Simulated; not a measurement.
# InWS4: from a guess to a relaxed structure, part 3 of 3

Aim: relax a trial structure of InWS4 and see where it ends.

DFT PBE, scalar-relativistic, plane waves, PAW.

## Step 5: Variant: ecutwfc 14.7 Ry, mp_grid.grid [3, 3, 3], hubbard.sites [{species: W, l: d, u_eff: 2.0}], hubbard.double_counting fll

input.yaml reads:

```yaml
crystal:
  lattice:
    - [0.0, 3.7476285934, 3.7476285934]
    - [3.7476285934, 0.0, 3.7476285934]
    - [3.7476285934, 3.7476285934, 0.0]
  atoms:
    - { symbol: In, position: [0.75, 0.75, 0.75] }
    - { symbol: W, position: [0.0, 0.0, 0.0], spin: 1.89 }
    - { symbol: S, position: [0.3728001783, 0.3728001783, 0.8815994651] }
    - { symbol: S, position: [0.8815994651, 0.3728001783, 0.3728001783] }
    - { symbol: S, position: [0.3728001783, 0.8815994651, 0.3728001783] }
    - { symbol: S, position: [0.3728001783, 0.3728001783, 0.3728001783] }
basis:
  ecutwfc: "14.7 Ry"
kpoints:
  mp_grid: { grid: [3, 3, 3] }
hamiltonian:
  xc: pbe
  hubbard: { sites: [{ species: W, l: d, u_eff: 2.0 }], double_counting: fll }
scf:
  occupations: { method: gaussian, width: 0.1 }
output:
  forces: true
  eigenvalues: true
  stress: true
magnetization:
  spin_polarized: true
```

Launch:

```sh
$ dft run input.yaml --threads 1 --pin off --max-ram 2560MiB --backend cpu --events-out ev --progress --plain --runs-dir out
```

Log:

```text
Warning: basis.ecutwfc = 200.00368890801178 eV is below the records' recommended 420 eV, and the density's cutoff is lower with it unless basis.ecutrho_ratio is high enough to keep the records' density cutoff: compare with a run at a higher cutoff
Warning: RAYON_NUM_THREADS=1 ignored (pool sized by the plan → 1); use --threads N
In: projections on atomic orbitals take those of the free atom [Kr] 4d10 5s2 5p1, of charge +0.00 (hamiltonian.pseudopotentials.projection_atoms); the dataset's partial waves leave at most 3.8e-6 of an orbital's norm unspanned inside its sphere
W: projections on atomic orbitals take those of the free atom [Kr 4d10 4f14] 5s2 5p6 5d4 6s2, of charge +0.00 (hamiltonian.pseudopotentials.projection_atoms); the dataset's partial waves leave at most 6.5e-5 of an orbital's norm unspanned inside its sphere
S: projections on atomic orbitals take those of the free atom [Ne] 3s2 3p4, of charge +0.00 (hamiltonian.pseudopotentials.projection_atoms); the dataset's partial waves leave at most 1.6e-7 of an orbital's norm unspanned inside its sphere
Engine: dft, x86_64-unknown-linux-gnu
Pseudopotentials: kind: paw
Pseudopotential: In, paw, valence charge 13, recommended cutoff 420 eV (normal), In.paw
Pseudopotential: W, paw, valence charge 14, recommended cutoff 420 eV (normal), W.paw
Pseudopotential: S, paw, valence charge 6, recommended cutoff 420 eV (normal), S.paw
Functional definition: PBE
  parameter kappa = 0.804
  parameter beta = 0.06672455060314922
  exchange = pbe_x(kappa = kappa, mu = beta*pi^2/3)
  correlation = pbe_c(beta = beta)
Crystal: 6 atoms, lattice volume = 105.269 Å³
Basis set: ecut = 200.00368890801178 eV, 645 PW (Γ), exchange–correlation on 50×50×50 points (8 copies of the dense FFT grid, shifted against one another)
Bands: 33, of which v1, the nominal top of the filled ones, is band 26 counted from 1 (25 counted from 0)
Symmetry: 24 space group operations
Space group: F-43m (ITA 216), of the structure as read, at distance tolerance 4.7e-5 Å
Magnetic group: BNS 216.74 (UNI 1576), of the structure as read, at distance tolerance 4.7e-5 Å
k-points: 4 of 27 (time reversal used)
Non-local potential: In, projectors of the file, l = 0: 2, l = 1: 2, l = 2: 2, l = 3: 2
Non-local potential: W, projectors of the file, l = 0: 3, l = 1: 2, l = 2: 2, l = 3: 1
Non-local potential: S, projectors of the file, l = 0: 2, l = 1: 2, l = 2: 2
PAW form: soft (Blöchl's): semilocal exchange-correlation on the pseudo side does not see the compensation charge
PAW one-centre angular grid: In, 590 points (default); XC on 64 Gauss nodes
PAW one-centre angular grid: W, 590 points (default); XC on 64 Gauss nodes
PAW one-centre angular grid: S, 110 points (default); XC on 64 Gauss nodes
Initial density: superposition of atomic densities (chi_scale 0.1, normalization cell, long waves kept (reshape's long-wave potential 0.01 eV rms))
Starting moments: Σ|m| = 1.89 μB on 1 of 6 sites
Initial wavefunctions: pseudopotential atomic-orbital guess
Functional: x = pbe(κ = 0.804, μ = 0.2195149727645171), c = pbe(β = 0.06672455060314922)
SCF iter   1: F=—  HF=-19570.254691 eV  |F-HF|=—  |Δ(HF+E_count)|=         —  Δρ=5.42e-2 (↑5.42e-2 ↓2.91e-2)  dr2=1.19e1  dr2_m=4.92e-1  M=2.110 μB ∫|m|=2.112 μB  β_m=0.30  ethr=3.10e-3  ⟨swp⟩=6.2  Hψ=1131  notcnv=0
preconditioner: auto → Resta (q_TF=auto, 2.418 Å⁻¹)  ε∞=6.5  [insulator: Δε(μ)=0.294 eV  Ē_g=10.097 eV  σ=0.100 eV  W_gap=0.84  n_scr=26 (ndim 8)  ℏωp=23.7 eV  f_vac=0.000  D(μ)=0.87/eV (n_scr^D=0)  ε∞_Penn≈6.5]
spin=Collinear: Resta preconditioning applied to the charge; magnetization (m = ρ↑ − ρ↓) channel mixes plain (no charge-response kernel on spin).
SCF iter   2: F=—  HF=-19568.384055 eV  |F-HF|=—  |Δ(HF+E_count)|=    1.87e0  Δρ=2.67e-2 (↑2.67e-2 ↓1.70e-2)  dr2=1.10e0  dr2_m=1.83e-1  M=2.152 μB ∫|m|=2.288 μB  β_m=1.00  ethr=3.10e-3  ⟨swp⟩=2.2  Hψ=556  notcnv=0  defer=8
SCF iter   3: F=—  HF=-19568.433118 eV  |F-HF|=—  |Δ(HF+E_count)|=   4.91e-2  Δρ=2.07e-2 (↑2.07e-2 ↓1.25e-2)  dr2=8.15e-1  dr2_m=1.28e-1  M=2.994 μB ∫|m|=3.117 μB  β_m=1.00  ethr=2.15e-3  ⟨swp⟩=2.0  Hψ=430  notcnv=0  defer=8
SCF iter   4: F=—  HF=-19569.263862 eV  |F-HF|=—  |Δ(HF+E_count)|=   8.31e-1  Δρ=2.83e-2 (↑2.83e-2 ↓1.54e-2)  dr2=5.58e0  dr2_m=7.81e-2  M=2.387 μB ∫|m|=2.762 μB  β_m=0.30  ethr=1.60e-3  ⟨swp⟩=3.0  Hψ=555  notcnv=0  defer=9
SCF iter   5: F=—  HF=-19568.499866 eV  |F-HF|=—  |Δ(HF+E_count)|=   7.64e-1  Δρ=7.04e-3 (↑7.04e-3 ↓4.38e-3)  dr2=2.75e-2  dr2_m=2.64e-2  M=3.012 μB ∫|m|=3.373 μB  β_m=1.00  ethr=1.60e-3  ⟨swp⟩=2.6  Hψ=542  notcnv=0  defer=7
SCF iter   6: F=—  HF=-19568.613747 eV  |F-HF|=—  |Δ(HF+E_count)|=   1.14e-1  Δρ=9.35e-3 (↑9.35e-3 ↓2.52e-3)  dr2=3.00e-1  dr2_m=1.94e-2  M=3.282 μB ∫|m|=3.695 μB  β_m=1.00  ethr=5.40e-5  ⟨swp⟩=2.0  Hψ=443  notcnv=0  defer=7
SCF iter   7: F=—  HF=-19568.636695 eV  |F-HF|=—  |Δ(HF+E_count)|=   2.29e-2  Δρ=3.97e-3 (↑3.97e-3 ↓1.62e-3)  dr2=6.40e-2  dr2_m=2.92e-3  M=3.287 μB ∫|m|=3.788 μB  β_m=1.00  ethr=5.40e-5  ⟨swp⟩=2.1  Hψ=435  notcnv=0  defer=7
SCF iter   8: F=—  HF=-19568.659644 eV  |F-HF|=—  |Δ(HF+E_count)|=   2.29e-2  Δρ=2.69e-3 (↑2.69e-3 ↓1.11e-3)  dr2=2.46e-2  dr2_m=1.37e-3  M=3.291 μB ∫|m|=3.851 μB  β_m=0.30  ethr=5.40e-5  ⟨swp⟩=1.5  Hψ=287  notcnv=0  defer=7
Mixer restart at iter 8: flushing history
spin-set hold released at iteration 8 (site moments contracting): the magnetisation degrees of freedom join the quasi-Newton model from the next iteration; the mixer history was flushed
SCF iter   9: F=—  HF=-19568.671139 eV  |F-HF|=—  |Δ(HF+E_count)|=   1.15e-2  Δρ=1.66e-3 (↑1.66e-3 ↓1.15e-3)  dr2=5.11e-3  dr2_m=1.14e-3  M=3.289 μB ∫|m|=3.873 μB  β_m=0.56  ethr=4.82e-5  ⟨swp⟩=1.2  Hψ=272  notcnv=0  defer=7
SCF iter  10: F=—  HF=-19568.687976 eV  |F-HF|=—  |Δ(HF+E_count)|=   1.68e-2  Δρ=1.64e-3 (↑1.64e-3 ↓7.01e-4)  dr2=3.44e-3  dr2_m=1.08e-3  M=3.296 μB ∫|m|=3.950 μB  β_m=0.66  ethr=1.00e-5  ⟨swp⟩=2.0  Hψ=346  notcnv=0  defer=7
SCF iter  11: F=—  HF=-19568.691400 eV  |F-HF|=—  |Δ(HF+E_count)|=   3.42e-3  Δρ=5.69e-4 (↑4.85e-4 ↓5.69e-4)  dr2=1.95e-4  dr2_m=2.40e-4  M=3.297 μB ∫|m|=4.008 μB  β_m=0.83  ethr=6.74e-6  ⟨swp⟩=2.0  Hψ=398  notcnv=0  defer=7
SCF iter  12: F=—  HF=-19568.691981 eV  |F-HF|=—  |Δ(HF+E_count)|=   5.82e-4  Δρ=8.76e-5 (↑6.91e-5 ↓8.76e-5)  dr2=3.14e-5  dr2_m=3.45e-6  M=3.297 μB ∫|m|=4.036 μB  β_m=0.85  ethr=3.82e-7  ⟨swp⟩=2.0  Hψ=430  notcnv=0  defer=7
SCF iter  13: F=—  HF=-19568.691989 eV  |F-HF|=—  |Δ(HF+E_count)|=   8.02e-6  Δρ=2.16e-5 (↑2.16e-5 ↓1.86e-5)  dr2=3.54e-7  dr2_m=2.82e-7  M=3.297 μB ∫|m|=4.040 μB  β_m=0.93  ethr=6.17e-8  ⟨swp⟩=2.1  Hψ=386  notcnv=0  defer=7
SCF iter  14: F=—  HF=-19568.691991 eV  |F-HF|=—  |Δ(HF+E_count)|=   1.05e-6  Δρ=5.06e-6 (↑3.92e-6 ↓5.06e-6)  dr2=1.48e-7  dr2_m=6.86e-9  M=3.297 μB ∫|m|=4.041 μB  β_m=0.96  ethr=1.96e-10  ⟨swp⟩=8.2  Hψ=1147  notcnv=0
SCF iter  15: F=-19568.691991 eV  HF=-19568.691991 eV  |F-HF|=3.89e-10  |Δ(HF+E_count)|=   1.84e-9  Δρ=8.99e-7 (↑8.99e-7 ↓7.18e-7)  dr2=6.08e-10  dr2_m=5.26e-10  M=3.297 μB ∫|m|=4.041 μB  ethr=1.96e-10  ⟨swp⟩=3.0  Hψ=623  notcnv=0
SCF 1 converged in 15 iterations: F = -19568.691991 eV  dr2 = 6.08e-10
SCF converged after 15 iterations
Magnetization: 3.2973 μB (27.1487 up, 23.8513 down)
Absolute magnetization: 4.0280 μB (∫|ρ↑−ρ↓|, with the PAW one-centre terms)
Spin contamination: 0.4948 ħ² per cell (⟨S²⟩ above its minimum at these occupations)
Per-site moments (μB) at R_I (Å): [(-0.01832742608368868, 1.2838930145488134), (2.943001750613362, 1.279791787224922), (-0.06075434912069727, 1.0738768575434907), (-0.060754349120697285, 1.0738768575434907), (-0.0607543491206974, 1.0738768575434907), (-0.060754349120697375, 1.0738768575434907)]
Free energy (F): -19568.691991 eV
Harris-Foulkes:  -19568.691991 eV  (|F-HF|=3.89e-10)
Internal energy: -19568.674765 eV  (E = F + TS)
E sigma→0 (E₀):  -19568.683378 eV
Entropy (-TS):   -0.017225 eV (-2.871 meV/atom)
Fermi energy:    11.879275 eV
--- Per-component energies (eV) ---
  E_band       = -127.272058
  E_kinetic    = 1144.616552
  E_local      = -2184.051880  (includes V_loc(G=0)·N_el)
  E_nonlocal   = 453.780866
  E_hartree    = 791.619291
  E_xc         = -874.513450
  E_vxc        = -692.712602  (∫ρ·V_xc dr)
  E_hubbard    = 1.312177  (on-site DFT+U / exact-exchange correction)
  E_vhub       = -2.130529  (the Hubbard potential's part of the band-sum identity)
  E_paw        = -15100.369321  (= ΣΔE_a)
  E_vpaw       = -430.013075  (= ΣTr[D̂ρ^β])
  E_aug_tail   = -0.000677  (compensation charges beyond the density's cutoff)
  E_ewald      = -3801.068324
  E_smearing   = -0.017225  (= −TS)
  E_closure    = 0.000000  (closes the sum)
  Σ components = -19568.691991   (vs F -19568.691991, Δ=0.00e0)
--- Forces (eV/Å), atoms counted from 1 ---
  atom   1  In     0.00000000     0.00000000     0.00000000
  atom   2  W     -0.00000000     0.00000000    -0.00000000
  atom   3  S      0.07476691     0.07476691    -0.07476691
  atom   4  S     -0.07476691     0.07476691     0.07476691
  atom   5  S      0.07476691    -0.07476691     0.07476691
  atom   6  S     -0.07476691    -0.07476691    -0.07476691
  max |Σ_I F_I| component: 1.11e-16 eV/Å
--- Stress (GPa, compression-positive) ---
        7.635728      -0.000000       0.000000
       -0.000000       7.635728      -0.000000
        0.000000      -0.000000       7.635728
  P = ⅓ Tr σ = 7.6357 GPa (76.357 kbar)
--- Band table (eV; the first three rows and the last of 8) ---
  k-point 0 ↑: bands = ["-64.1949", "-27.8656", "-27.8656", "-27.8656", "-4.5143", "-3.5914", "-3.5914", "-3.3825", "-3.3825", "-3.3825", "0.1782", "0.1782", "0.1782", "3.4120", "5.4068", "5.4068", "5.4068", "6.6287", "6.6287", "6.9197", "10.4318", "10.4318", "10.4318", "12.0424", "12.0424", "13.0190", "13.0190", "13.0190", "13.2670", "13.2684", "13.2684", "13.2684", "14.4657"]
  k-point 1 ↑: bands = ["-64.1982", "-27.9350", "-27.9173", "-27.9173", "-4.0340", "-3.6567", "-3.6567", "-3.5923", "-3.5484", "-3.5484", "-1.4016", "0.0579", "0.0579", "4.0304", "5.8425", "5.8425", "6.0821", "7.2910", "7.2910", "8.2754", "9.4022", "9.4022", "10.0653", "11.1004", "11.3910", "11.3910", "11.6760", "11.6760", "12.4510", "13.0800", "14.2033", "14.2033", "15.5924"]
  k-point 2 ↑: bands = ["-64.2009", "-27.9910", "-27.9641", "-27.9641", "-3.9984", "-3.7539", "-3.7430", "-3.7430", "-3.6366", "-3.4575", "-1.6359", "-0.1328", "-0.1328", "4.0795", "5.1109", "6.7543", "7.0034", "7.0034", "7.4372", "9.1929", "9.1929", "9.3074", "10.2153", "10.2231", "10.5650", "11.2909", "11.2909", "12.2609", "12.7245", "12.8183", "13.9014", "13.9014", "15.5164"]
  k-point 3 ↓: bands = ["-62.9589", "-26.1833", "-26.1713", "-26.1317", "-3.9130", "-3.7767", "-3.7311", "-3.7181", "-3.7110", "-3.1797", "-2.2393", "-0.4542", "-0.1414", "4.8497", "5.7469", "6.8744", "7.0674", "7.1998", "7.4851", "10.2337", "10.2962", "10.4884", "10.6477", "11.0672", "11.8646", "12.9933", "13.3513", "13.9628", "13.9941", "14.2476", "14.7476", "14.9578", "15.8709"]
Occupation matrices written to <dir>
```

It took 9.3 s on 1 thread of Intel Xeon at 2.50GHz (Skylake/Cascade Lake), shared host; peak memory 0.35 GiB.

| run | ending | energy change | pressure (GPa) | gap (eV) | abs. moment (μB) | force (eV/Å) | cycles | time |
| --- | --- | --- | --- | --- | --- | --- | --- | --- |
| step 4 | converged | 0 | 0.0 | 0.00 | 2.19 | 0.01 | - | 5.3 min |
| variant | converged | +2.40 eV/atom (U changed: no physical gain or loss) | 7.6 | 0.00 | 4.03 | 0.13 | 15 | 9.3 s |

Changing the cutoff, k-point mesh and Hubbard U moves the energy by +2.40 eV/atom, and the pressure goes from 0.0 to 7.6 GPa, the absolute moment goes from 2.19 to 4.03 μB and the largest force goes from 0.01 to 0.13 eV/Å. The U term adds an energy of its own, so the shift says nothing about which run is better. The log warns that the cutoff is under what these potentials recommend, so the shift holds truncation error.

## Step 6: Results

This closing draws on all 3 parts. Changes of volume or cell count from the first structure of part 1.

```
                              quantity                                                                      value
symmetry at the end (tolerance 0.05 Å)                                                space group F-43m (No. 216)
                     conventional cell  a = 7.495 Å, b = 7.495 Å, c = 7.495 Å, α = 90.00°, β = 90.00°, γ = 90.00°
                                volume                                                              17.54 Å³/atom
              energy over the elements                                                              +1.31 eV/atom
                       gap on the mesh                                                               none (metal)
                          total moment                                                               2.05 μB/cell
```

The space group F-43m (No. 216) is kept, and the volume per atom shrinks by 16.8 % from the first guess. With a positive formation energy it can't be a ground state. No finished test with a distortion of lower symmetry is shown, so the end may be a saddle point. Spin-orbit coupling is left out for W. An odd count of electrons in a cell without spin polarisation forces a partly filled band, so those cells are metals by count; spin or a larger cell could change that. Other magnetic orders were not searched.
